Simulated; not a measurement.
Geometry optimisation, DFT r2SCAN, scalar-relativistic, plane waves, PAW.

The input (input.yaml):

```yaml
crystal:
  lattice:
    - [6.683823, 0.0, 0.0]
    - [0.0, 5.465105, 0.0]
    - [0.0, 0.0, 17.823634]
  atoms:
    - { symbol: Zr, position: [0.0, 0.7657673, 0.0561053] }
    - { symbol: Zr, position: [0.25, 0.2347302, 0.1102315] }
    - { symbol: H, position: [0.0, 0.3876799, 0.0561053] }
    - { symbol: C, position: [0.0, 0.9958215, 0.1643578] }
    - { symbol: Zr, position: [0.25, 0.7657673, 0.2184841] }
    - { symbol: Zr, position: [0.0, 0.2347302, 0.2726103] }
    - { symbol: H, position: [0.25, 0.3876799, 0.2184841] }
    - { symbol: C, position: [0.25, 0.9958215, 0.3267366] }
    - { symbol: Zr, position: [0.5, 0.7657673, 0.0561053] }
    - { symbol: Zr, position: [0.75, 0.2347302, 0.1102315] }
    - { symbol: H, position: [0.5, 0.3876799, 0.0561053] }
    - { symbol: C, position: [0.5, 0.9958215, 0.1643578] }
    - { symbol: Zr, position: [0.75, 0.7657673, 0.2184841] }
    - { symbol: Zr, position: [0.5, 0.2347302, 0.2726103] }
    - { symbol: H, position: [0.75, 0.3876799, 0.2184841] }
    - { symbol: C, position: [0.75, 0.9958215, 0.3267366] }
    - { symbol: C, position: [0.7595511, 0.4834186, 0.3564724] }
basis:
  ecutwfc: 500.0
kpoints:
  mp_grid: { grid: [3, 3, 1] }
hamiltonian:
  xc: r2scan
scf:
  occupations: { method: gaussian, width: 0.05 }
  lower_state_search: "off"
relax:
  f_tol: 0.03
  max_steps: 60
  adjacent_minimum: "off"
  constraints: [{ sites: [0, 2, 8, 10] }]
```

Run as:

```bash
$ dft run input.yaml --threads 4 --pin off --max-ram 10240MiB --backend cpu --events-out ev --progress --plain --runs-dir out
```

Problem. Where does it end, and by what steps?

Solution. The run converged. Limits of this set-up: coarse k mesh, thin slab, slab without dipole correction, a typed lattice constant that wasn't relaxed here. After 35 steps the energy has fallen by 8.307 eV; C17 moved furthest, 2.82 Å. Parted: Zr6–C17 (2.58 → 3.69 Å). Joined: Zr5–C17 (4.38 → 2.46 Å), C8–C17 (4.26 → 1.44 Å), C16–C17 (2.72 → 1.44 Å).

```csv
step,energy less start (eV),largest force component (eV/Å),accepted
0,0.0000,3.564,yes
2,-3.0104,1.400,yes
4,-3.7772,0.762,yes
6,-4.0937,0.773,yes
8,-4.1835,0.328,yes
10,-5.1899,2.782,yes
12,-6.6294,1.597,yes
14,-6.7970,0.810,yes
16,-6.9541,1.116,yes
18,-7.1323,0.769,yes
20,-7.2642,0.499,yes
22,-7.3067,0.926,no
24,-7.3298,0.145,yes
26,-7.3608,0.386,yes
28,-8.0423,1.179,yes
30,-8.2821,0.258,yes
32,-8.3040,0.108,yes
34,-8.3065,0.033,yes
35,-8.3069,0.015,yes
```

```xyz
17
Lattice="6.6838 0.0000 0.0000 0.0000 5.4651 0.0000 0.0000 0.0000 17.8236" Properties=species:S:1:pos:R:3
Zr 0.000 4.185 1.000
Zr 1.630 1.301 1.995
H 0.000 2.119 1.000
C 0.000 5.351 2.915
Zr 1.744 4.097 3.727
Zr 0.000 0.736 5.028
H 1.450 2.047 4.106
C 2.029 5.281 5.619
Zr 3.342 4.185 1.000
Zr 5.054 1.301 1.995
H 3.342 2.119 1.000
C 3.342 5.479 2.781
Zr 4.940 4.097 3.727
Zr 3.342 1.346 4.649
H 5.233 2.046 4.106
C 4.655 5.281 5.619
C 3.342 4.701 5.504
```

Whether the end is a true minimum wasn't checked by a vibrational analysis.

Time of the run: 8.5 min on 4 threads of Intel(R) Xeon(R) Platinum 8488C (Sapphire Rapids), with other jobs on the host, peak memory 2.4 GiB.
